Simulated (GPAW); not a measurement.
A run of GPAW 26.7.0 is set up as follows.

Contents of run.py:

```python
from ase import Atoms
from ase.dft.bandgap import bandgap
from ase.io import write
from ase.units import GPa
from gpaw import GPAW, PW

atoms = Atoms(['Ir', 'Ru'],
              cell=[[2.724911084, 0.0, 0.0],
                    [-1.362455542, 2.3598422218, 0.0],
                    [0.0, 0.0, 4.3306976446]],
              scaled_positions=[[0.0, 0.0, 0.5],
                                [0.6666666667, 0.3333333333, 0.0]],
              pbc=True)

calc = GPAW(mode=PW(500),
            xc='PBE',
            kpts={'size': (9, 9, 5), 'gamma': True},
            occupations={'name': 'fermi-dirac', 'width': 0.05},
            nbands=29,
            maxiter=120,
            txt='gpaw.txt')
atoms.calc = calc
energy = atoms.get_potential_energy()
forces = atoms.get_forces()
stress = atoms.get_stress()
calc.write('gs.gpw')
write('result.traj', atoms)
print(f'Energy: {energy:.6f} eV')
print('Forces (eV/A):')
print(forces.round(4))
print('Stress (GPa):', (stress / GPa).round(3))
print('Fermi level:', round(calc.get_fermi_level(), 4), 'eV')
print(f'Gap: {bandgap(calc)[0]:.4f} eV, direct: {bandgap(calc, direct=True)[0]:.4f} eV')
```

Potentials or basis: GPAW PAW data sets (gpaw-data 1.2.1), pw.

The run is started by

```sh
$ OMP_NUM_THREADS=1 python run.py
```

Q: Estimate the pressure.

A: 4.0 GPa.

Q: What does it give for the band gap on the k mesh?

A: None (metal or under the smearing width).

Stress tensor (GPa, compression positive):
```
3.80 0.00 0.00
0.00 3.80 0.00
0.00 0.00 4.35
```

Caveat: the cutoff is short for stress and forces, so pressures can be off by a GPa or more. Spin-orbit coupling is left out, which matters for the levels of Ir.

Run time: the PBE single point behind this (2 atoms in its input) took 17 s on one thread of Arm Neoverse V1. The host was shared with other jobs.
